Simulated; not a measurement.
# CHGaP+ (singlet): correlated methods under varied settings

What do other methods and options give for CHGaP+ (singlet) at this geometry, and how long do they take?

Method: the settings change from run to run; program: unnamed code, Gaussian basis.

20 further runs of the same task are left out: 2 for a known fault of the program, 8 that didn't finish, 10 set aside as unsound or not needed. Runs told in other sessions of the task aren't counted.

## 1. The system

The geometry is a PBE0/def2-TZVP stationary point (not a proven minimum) of the parent state, kept for this charge and spin. No spin-orbit coupling is included. The filled d shell of Ga may be among the frozen orbitals whatever the setting's name suggests.

4 atoms, charge 1, spin multiplicity 1.

Atoms are counted from 1 here; the program's logs count them from 0.

Bond lengths: C1–P2 1.633 Å, C1–Ga3 2.022 Å, P2–H4 1.442 Å. Angles: P2–C1–Ga3 160.5°, C1–P2–H4 99.4°.

## 2. BCCD/cc-pVDZ

in.yaml reads:

```yaml
crystal:
  periodic: [false, false, false]
  atoms:
    - {symbol: C, position_ang: [0.000019, 0.093361, -0.430570]}
    - {symbol: P, position_ang: [0.000000, 0.456451, 1.162034]}
    - {symbol: Ga, position_ang: [0.000001, 0.328493, -2.438501]}
    - {symbol: H, position_ang: [-0.000020, -0.878305, 1.707037]}
basis:
  gaussian: {orbitals: cc-pVDZ}
total_charge: 1
magnetization: {spin_polarized: false}
hamiltonian: {xc: {name: PBE0}}
correlation: {method: bccd, electrons: outside_noble_gas, diis_vectors: 2}
```

Run with:

```console
dft run in.yaml --threads 1 --pin off --events-out ev --progress --plain --max-ram 2393MiB
```

What it wrote, shortened:

```text
Functional definition: PBE0
  name "PBE0"
  cite "Adamo & Barone, J. Chem. Phys. 110, 6158 (1999) doi:10.1063/1.478522"
  cite "Perdew, Burke & Ernzerhof, Phys. Rev. Lett. 77, 3865 (1996) doi:10.1103/PhysRevLett.77.3865"
  parent pbe
[...]
692 factors; integrals over basis functions are off by at most 1.4e-3 eV
[...]
mean field -62696.34470157 eV, -2304.0481706740 hartree, gradient 2.2e-6 eV, S^2 0.000000; 1 other end points of the search recorded, 0 dependent functions left out; unrestricted orbitals would lower it
20 core orbitals not correlated: weight in the atoms' cores, before any rotation towards them, 0.995 or more for the frozen orbitals, at most 0.002 for the correlated occupied ones
reference -62640.85864684 eV, -2302.0090957724 hartree; 6, 6 occupied and 38, 38 virtual orbitals, 692 factors
second order -7.94036998 eV of doubles, -0.31040617 eV of singles
cycle   1  -8.02400663 eV  change    2.2e-1 eV  update   1.5e-1
[...]
cycle  25  -8.67078800 eV  change    3.2e-7 eV  update   1.3e-5
Total energy: -62649.52943484 eV, -2302.3277413541 hartree
```

It took 6 s on 1 thread of Arm Neoverse V1, shared host.

From the report: correlation -8.6708 eV; largest double amplitude 0.10.

## 3. HF/6-31G

in.yaml, as its differences from that of step 2:

```diff
@@ -8,6 +8,6 @@
 basis:
-  gaussian: {orbitals: cc-pVDZ}
+  gaussian: {orbitals: 6-31G}
 total_charge: 1
 magnetization: {spin_polarized: false}
-hamiltonian: {xc: {name: PBE0}}
-correlation: {method: bccd, electrons: outside_noble_gas, diis_vectors: 2}
+hamiltonian: {xc: hf, pseudopotentials: {relativity: scalar}}
+output: {orbitals: {seedname: orbitals}}
```

Same command.

What it wrote:

```text
Functional definition: HF
  name "HF"
  cite "Fock, Z. Phys. 61, 126 (1930) doi:10.1007/BF01340294"
  parent pbe
  exchange = exact_x
  correlation = 0
556 factors; integrals over basis functions are off by at most 2.5e-4 eV
mean field evaluation 1: about -63062.6373 eV, gradient 2.8e1 eV
mean field evaluation 2: about -63062.7258 eV, gradient 2.8e1 eV
mean field evaluation 4: about -63065.8754 eV, gradient 4.1e0 eV
mean field evaluation 8: about -63066.1545 eV, gradient 6.5e-1 eV
mean field evaluation 16: about -63057.0868 eV, gradient 2.8e1 eV
mean field evaluation 32: about -63040.7042 eV, gradient 5.8e1 eV
mean field evaluation 64: about -63064.2222 eV, gradient 2.3e1 eV
mean field -63066.16863914 eV, -2317.6389497039 hartree, gradient 1.9e-5 eV, S^2 0.000000; 0 other end points of the search recorded, 0 dependent functions left out
reference -63066.16863914 eV, -2317.6389497039 hartree; 26, 26 occupied and 27, 27 virtual orbitals, 556 factors
Total energy: -63066.16863914 eV, -2317.6389497039 hartree
Relativity: scalar
```

Wall time 0.84 s (1 thread of Arm Neoverse V1, shared host).

## 4. BCCD(T)/def2-SVPD

in.yaml, as its differences from that of step 3:

```diff
@@ -8,6 +8,6 @@
 basis:
-  gaussian: {orbitals: 6-31G}
+  gaussian: {orbitals: def2-SVPD}
 total_charge: 1
 magnetization: {spin_polarized: false}
-hamiltonian: {xc: hf, pseudopotentials: {relativity: scalar}}
-output: {orbitals: {seedname: orbitals}}
+hamiltonian: {xc: {name: PBE0}}
+correlation: {method: bccd_t, electrons: outside_noble_gas}
```

Launched as before.

What it wrote, shortened:

```text
Functional definition: PBE0
  name "PBE0"
  cite "Adamo & Barone, J. Chem. Phys. 110, 6158 (1999) doi:10.1063/1.478522"
  cite "Perdew, Burke & Ernzerhof, Phys. Rev. Lett. 77, 3865 (1996) doi:10.1103/PhysRevLett.77.3865"
  parent pbe
[...]
859 factors; integrals over basis functions are off by at most 8.1e-4 eV
[...]
mean field -62686.74750690 eV, -2303.6954802751 hartree, gradient 3.1e-6 eV, S^2 0.000000; 1 other end points of the search recorded, 0 dependent functions left out; unrestricted orbitals would lower it
unrestricted determinant -62632.09399664 eV, -2301.6870008183 hartree, S^2 0.9583
20 core orbitals not correlated: weight in the atoms' cores, before any rotation towards them, 0.995 or more for the frozen orbitals, at most 0.002 for the correlated occupied ones
reference -62631.09173199 eV, -2301.6501682720 hartree; 6, 6 occupied and 64, 64 virtual orbitals, 859 factors
second order -8.20092576 eV of doubles, -0.32170915 eV of singles
cycle   1  -8.24603213 eV  change    2.6e-1 eV  update   1.5e-1
[...]
cycle  16  -8.90246715 eV  change    1.7e-6 eV  update   5.4e-6
perturbative correction -0.55832199 eV, -0.0205179547 hartree
Total energy: -62640.55252114 eV, -2301.9978458603 hartree
```

Wall time 12 s (1 thread of Arm Neoverse V1, shared host); peak memory 0.27 GiB.

From the report: correlation -9.4608 eV; largest double amplitude 0.10.

## 5. MP2 on UHF/def2-SVP

in.yaml, as its differences from that of step 4:

```diff
@@ -8,6 +8,6 @@
 basis:
-  gaussian: {orbitals: def2-SVPD}
+  gaussian: {orbitals: def2-SVP, fitting: {mean_field: def2-universal-jkfit}}
 total_charge: 1
-magnetization: {spin_polarized: false}
-hamiltonian: {xc: {name: PBE0}}
-correlation: {method: bccd_t, electrons: outside_noble_gas}
+magnetization: {spin_polarized: true, initial_magnetization: 0}
+correlation: {method: mp2, electrons: outside_noble_gas}
+accuracy: high
```

Same command.

What it wrote, shortened:

```text
Functional definition: HF
  name "HF"
  cite "Fock, Z. Phys. 61, 126 (1930) doi:10.1007/BF01340294"
  parent pbe
[...]
487 factors; integrals over basis functions are off by at most 4.0e-1 eV
[...]
mean field -62631.96124368 eV, -2301.6821222371 hartree, gradient 2.3e-8 eV, S^2 0.959429; 16 other end points of the search recorded, 0 dependent functions left out
20 core orbitals not correlated: weight in the atoms' cores, before any rotation towards them, 0.997 or more for the frozen orbitals, at most 0.002 for the correlated occupied ones
reference -62631.96124368 eV, -2301.6821222371 hartree; 6, 6 occupied and 43, 43 virtual orbitals, 487 factors
second order -6.30570792 eV of doubles, -0.00000000 eV of singles
Total energy: -62638.26695159 eV, -2301.9138527288 hartree
```

Run time: 13 s. Hardware: 1 thread of Arm Neoverse V1, shared host.

From the report: ⟨S²⟩ of the determinant 0.959 (pure singlet: 0.00). The determinant of MP2 (⟨S²⟩ 0.96) is far from a pure spin state, so its energy mixes those of several spin states; that is harmless only where they are near-degenerate.

## 6. CASSCF(6,6)/STO-3G

in.yaml reads:

```yaml
crystal:
  periodic: [false, false, false]
  atoms:
    - {symbol: C, position_ang: [0.000019, 0.093361, -0.430570]}
    - {symbol: P, position_ang: [0.000000, 0.456451, 1.162034]}
    - {symbol: Ga, position_ang: [0.000001, 0.328493, -2.438501]}
    - {symbol: H, position_ang: [-0.000020, -0.878305, 1.707037]}
basis:
  gaussian: {orbitals: STO-3G}
total_charge: 1
correlation: {active_space: {window: {electrons: 6, orbitals: 6}}}
scf: {lower_state_search: off}
```

Same command.

What it wrote, shortened:

```text
Functional definition: HF
  name "HF"
  cite "Fock, Z. Phys. 61, 126 (1930) doi:10.1007/BF01340294"
  parent pbe
[...]
349 factors; integrals over basis functions are off by at most 4.5e-5 eV
[...]
mean field -61917.57441703 eV, -2275.4288905865 hartree, gradient 2.2e-6 eV, S^2 0.000000; 0 other end points of the search recorded, 0 dependent functions left out
reference -61917.57441703 eV, -2275.4288905865 hartree; 26, 26 occupied and 7, 7 virtual orbitals, 349 factors
state -61923.38519397 eV, -2275.6424327003 hartree
Total energy: -61923.38519397 eV, -2275.6424327003 hartree
Checks for a lower state left out: stability, starts, cluster_reference, orbital_swaps, neighbouring_geometries, increment
```

Run time: 1.2 s. Hardware: 1 thread of Arm Neoverse V1, shared host.

From the report: 400 determinants; active occupations 1.92, 1.86, 1.01, 0.99, 0.14, 0.07.

## 7. CCSD/6-31G*

in.yaml, as its differences from that of step 6:

```diff
@@ -8,5 +8,7 @@
 basis:
-  gaussian: {orbitals: STO-3G}
+  gaussian: {orbitals: "6-31G*", point_charges: [{charge: -0.50, position_ang: [3.832, -0.791, 0.909]}]}
 total_charge: 1
-correlation: {active_space: {window: {electrons: 6, orbitals: 6}}}
-scf: {lower_state_search: off}
+magnetization: {spin_polarized: false}
+hamiltonian: {xc: {name: PBE0}}
+correlation: {method: ccsd, electrons: valence}
+scf: {lower_state_search: light}
```

Same command.

What it wrote, shortened:

```text
Functional definition: PBE0
  name "PBE0"
  cite "Adamo & Barone, J. Chem. Phys. 110, 6158 (1999) doi:10.1063/1.478522"
  cite "Perdew, Burke & Ernzerhof, Phys. Rev. Lett. 77, 3865 (1996) doi:10.1103/PhysRevLett.77.3865"
  parent pbe
[...]
654 factors; integrals over basis functions are off by at most 9.1e-4 eV
[...]
mean field -62690.82368457 eV, -2303.8452770413 hartree, gradient 8.1e-6 eV, S^2 0.000000; 2 other end points of the search recorded, 0 dependent functions left out; unrestricted orbitals would lower it
15 core orbitals not correlated: weight in the atoms' cores, before any rotation towards them, 1.000 or more for the frozen orbitals, at most 0.000 for the correlated occupied ones
reference -62635.02981049 eV, -2301.7948899875 hartree; 11, 11 occupied and 45, 45 virtual orbitals, 654 factors
second order -13.19232830 eV of doubles, -0.49883204 eV of singles
cycle   1  -12.27051296 eV  change     1.4e0 eV  update   1.7e-1
[...]
cycle  14  -13.20928394 eV  change   -2.4e-5 eV  update   1.1e-5
Total energy: -62648.23909443 eV, -2302.2803222185 hartree
```

It took 6.5 s on 1 thread of Arm Neoverse V1, shared host.

From the report: correlation -13.2093 eV; T1 0.021; largest double amplitude 0.09. The orbitals are Kohn-Sham ones, so correlation energy and T1 don't compare with those on Hartree-Fock orbitals.

## 8. MP2 on UHF/cc-pVDZ

in.yaml reads:

```yaml
crystal:
  periodic: [false, false, false]
  atoms:
    - {symbol: C, position_ang: [0.000019, 0.093361, -0.430570]}
    - {symbol: P, position_ang: [0.000000, 0.456451, 1.162034]}
    - {symbol: Ga, position_ang: [0.000001, 0.328493, -2.438501]}
    - {symbol: H, position_ang: [-0.000020, -0.878305, 1.707037]}
basis:
  gaussian: {orbitals: cc-pVDZ, point_charges: [{charge: -1.00, position_ang: [4.433, -0.649, -0.928]}]}
total_charge: 1
magnetization: {spin_polarized: true, initial_magnetization: 0}
correlation: {method: mp2, electrons: outside_noble_gas}
scf: {lower_state_search: full}
output: {forces: true}
```

Same command.

What it wrote, shortened:

```text
Functional definition: HF
  name "HF"
  cite "Fock, Z. Phys. 61, 126 (1930) doi:10.1007/BF01340294"
  parent pbe
[...]
692 factors; integrals over basis functions are off by at most 1.4e-3 eV
[...]
mean field -62644.80040001 eV, -2302.1539525295 hartree, gradient 2.4e-6 eV, S^2 0.857427; 21 other end points of the search recorded, 0 dependent functions left out
20 core orbitals not correlated: weight in the atoms' cores, before any rotation towards them, 0.996 or more for the frozen orbitals, at most 0.003 for the correlated occupied ones
reference -62644.80040001 eV, -2302.1539525295 hartree; 6, 6 occupied and 38, 38 virtual orbitals, 692 factors
second order -6.31345734 eV of doubles, -0.00000000 eV of singles
[...]
Total energy: -62651.11385735 eV, -2302.3859678075 hartree
Atom 0 at     0.000019     0.093361    -0.430570 Å, force    -0.084516    -0.100954     5.069821 eV/Å
Atom 1 at     0.000000     0.456451     1.162034 Å, force     0.169162    -0.329509    -2.681397 eV/Å
Atom 2 at     0.000001     0.328493    -2.438501 Å, force     0.364666     0.287427    -2.002555 eV/Å
Atom 3 at    -0.000020    -0.878305     1.707037 Å, force     0.118905     0.040745    -0.402541 eV/Å
Dipole moment:     0.232559    -0.254818     0.887230 e Å
```

Wall time 16 s (1 thread of Arm Neoverse V1, shared host).

From the report: ⟨S²⟩ of the determinant 0.857 (pure singlet: 0.00). The determinant of MP2 (⟨S²⟩ 0.86) is far from a pure spin state, so its energy mixes those of several spin states; that is harmless only where they are near-degenerate.

## 9. HF/cc-pVDZ

in.yaml reads:

```yaml
crystal:
  periodic: [false, false, false]
  atoms:
    - {symbol: C, position_ang: [0.000019, 0.093361, -0.430570]}
    - {symbol: P, position_ang: [0.000000, 0.456451, 1.162034]}
    - {symbol: Ga, position_ang: [0.000001, 0.328493, -2.438501]}
    - {symbol: H, position_ang: [-0.000020, -0.878305, 1.707037]}
basis:
  gaussian: {orbitals: cc-pVDZ}
total_charge: 1
magnetization: {spin_polarized: false}
hamiltonian: {xc: hf}
output: {orbitals: {seedname: orbitals}}
```

The command is unchanged.

What it wrote:

```text
Functional definition: HF
  name "HF"
  cite "Fock, Z. Phys. 61, 126 (1930) doi:10.1007/BF01340294"
  parent pbe
  exchange = exact_x
  correlation = 0
692 factors; integrals over basis functions are off by at most 1.4e-3 eV
mean field evaluation 1: about -62636.7522 eV, gradient 3.3e1 eV
mean field evaluation 2: about -62636.8042 eV, gradient 3.3e1 eV
mean field evaluation 4: about -62641.1851 eV, gradient 4.7e0 eV
mean field evaluation 8: about -62641.5532 eV, gradient 6.8e-1 eV
mean field evaluation 16: about -62632.5288 eV, gradient 2.8e1 eV
mean field evaluation 32: about -62626.2395 eV, gradient 2.9e1 eV
mean field evaluation 64: about -62641.5663 eV, gradient 3.3e-1 eV
mean field -62641.57068462 eV, -2302.0352626780 hartree, gradient 1.4e-5 eV, S^2 0.000000; 0 other end points of the search recorded, 0 dependent functions left out
reference -62641.57068462 eV, -2302.0352626780 hartree; 26, 26 occupied and 38, 38 virtual orbitals, 692 factors
Total energy: -62641.57068462 eV, -2302.0352626780 hartree
```

Run time: 1.3 s. Hardware: 1 thread of Arm Neoverse V1, shared host.

## 10. BCCD on UHF/cc-pVDZ

in.yaml, as its differences from that of step 9:

```diff
@@ -10,4 +10,3 @@
 total_charge: 1
-magnetization: {spin_polarized: false}
-hamiltonian: {xc: hf}
-output: {orbitals: {seedname: orbitals}}
+magnetization: {spin_polarized: true, initial_magnetization: 0}
+correlation: {method: bccd, electrons: outside_noble_gas, diis_vectors: 1}
```

Same command.

What it wrote, shortened:

```text
Functional definition: HF
  name "HF"
  cite "Fock, Z. Phys. 61, 126 (1930) doi:10.1007/BF01340294"
  parent pbe
[...]
692 factors; integrals over basis functions are off by at most 1.4e-3 eV
[...]
mean field -62641.77569243 eV, -2302.0427965762 hartree, gradient 6.5e-6 eV, S^2 0.859732; 21 other end points of the search recorded, 0 dependent functions left out
determinant -62641.77569243 eV, -2302.0427965762 hartree, with singles and doubles -62649.63263746 eV, -2302.3315339806 hartree
determinant -62641.74203133 eV, -2302.0415595537 hartree, with singles and doubles -62649.67069346 eV, -2302.3329325128 hartree
determinant -62641.28085080 eV, -2302.0246114816 hartree, with singles and doubles -62649.01974448 eV, -2302.3090105787 hartree
determinant -62640.67203824 eV, -2302.0022380329 hartree, with singles and doubles -62647.79129696 eV, -2302.2638659650 hartree
[...]
determinant -62639.21665208 eV, -2301.9487535779 hartree, with singles and doubles -62646.53829615 eV, -2302.2178190345 hartree
determinant -62641.77569243 eV, -2302.0427965762 hartree, with singles and doubles -62649.74807923 eV, -2302.3357763873 hartree
determinant -62641.74203133 eV, -2302.0415595537 hartree, with singles and doubles -62649.75674177 eV, -2302.3360947297 hartree
20 core orbitals not correlated: weight in the atoms' cores, before any rotation towards them, 0.994 or more for the frozen orbitals, at most 0.003 for the correlated occupied ones
reference -62641.74203133 eV, -2302.0415595537 hartree; 6, 6 occupied and 38, 38 virtual orbitals, 692 factors
second order -6.47443505 eV of doubles, -0.00000000 eV of singles
cycle   1  -7.96710240 eV  change    4.8e-2 eV  update   6.3e-2
[...]
cycle   2  -7.98795241 eV  change   -3.1e-7 eV  update   3.5e-6
WARN: the results are in doubt because among natural orbitals full CI differs from the method by -0.096 eV
Total energy: -62649.72998374 eV, -2302.3351113904 hartree
In doubt: among natural orbitals full CI differs from the method by -0.096 eV
```

Wall time 62 s (1 thread of Arm Neoverse V1, shared host).

From the report: ⟨S²⟩ of the determinant 0.814 (pure singlet: 0.00); correlation -7.9880 eV; largest double amplitude 0.10. The determinant of BCCD (⟨S²⟩ 0.81) is far from a pure spin state, so its energy mixes those of several spin states; that is harmless only where they are near-degenerate. The program marks this result as in doubt; its last lines say why.

## 11. The runs in one table

 † marks a result that the program doubts.

```tsv
level	correlated	functions	energy (eV)	time
BCCD/cc-pVDZ (on PBE0 orbitals)	outside noble gas	64	-62649.5294	6 s
HF/6-31G (relativity set)		53	-63066.1686	0.84 s
BCCD(T)/def2-SVPD (on PBE0 orbitals)	outside noble gas	90	-62640.5525	12 s
MP2 on UHF/def2-SVP	outside noble gas	69	-62638.2670	13 s
CASSCF(6,6)/STO-3G		33	-61923.3852	1.2 s
CCSD/6-31G* (beside a point charge, on PBE0 orbitals)	valence	71	-62648.2391	6.5 s
MP2 on UHF/cc-pVDZ (beside a point charge)	outside noble gas	64	-62651.1139	16 s
HF/cc-pVDZ		64	-62641.5707	1.3 s
BCCD on UHF/cc-pVDZ †	outside noble gas	64	-62649.7300	62 s
```

## 12. What came out

```
quantity                              value
    runs                                  9
quickest  HF/6-31G (relativity set), 0.84 s
 slowest        BCCD on UHF/cc-pVDZ †, 62 s
```

What this shows: Total energies in different bases, with other cores or another treatment of relativity can't be set against each other. «valence» and «outside noble gas» are the program's key words; the logs give how many orbitals each freezes, and for Ga to Kr the 3d shell needn't follow the word's plain sense. BCCD on UHF/cc-pVDZ † took 74 times as long as HF/6-31G (relativity set); the jobs differ in more than the method.
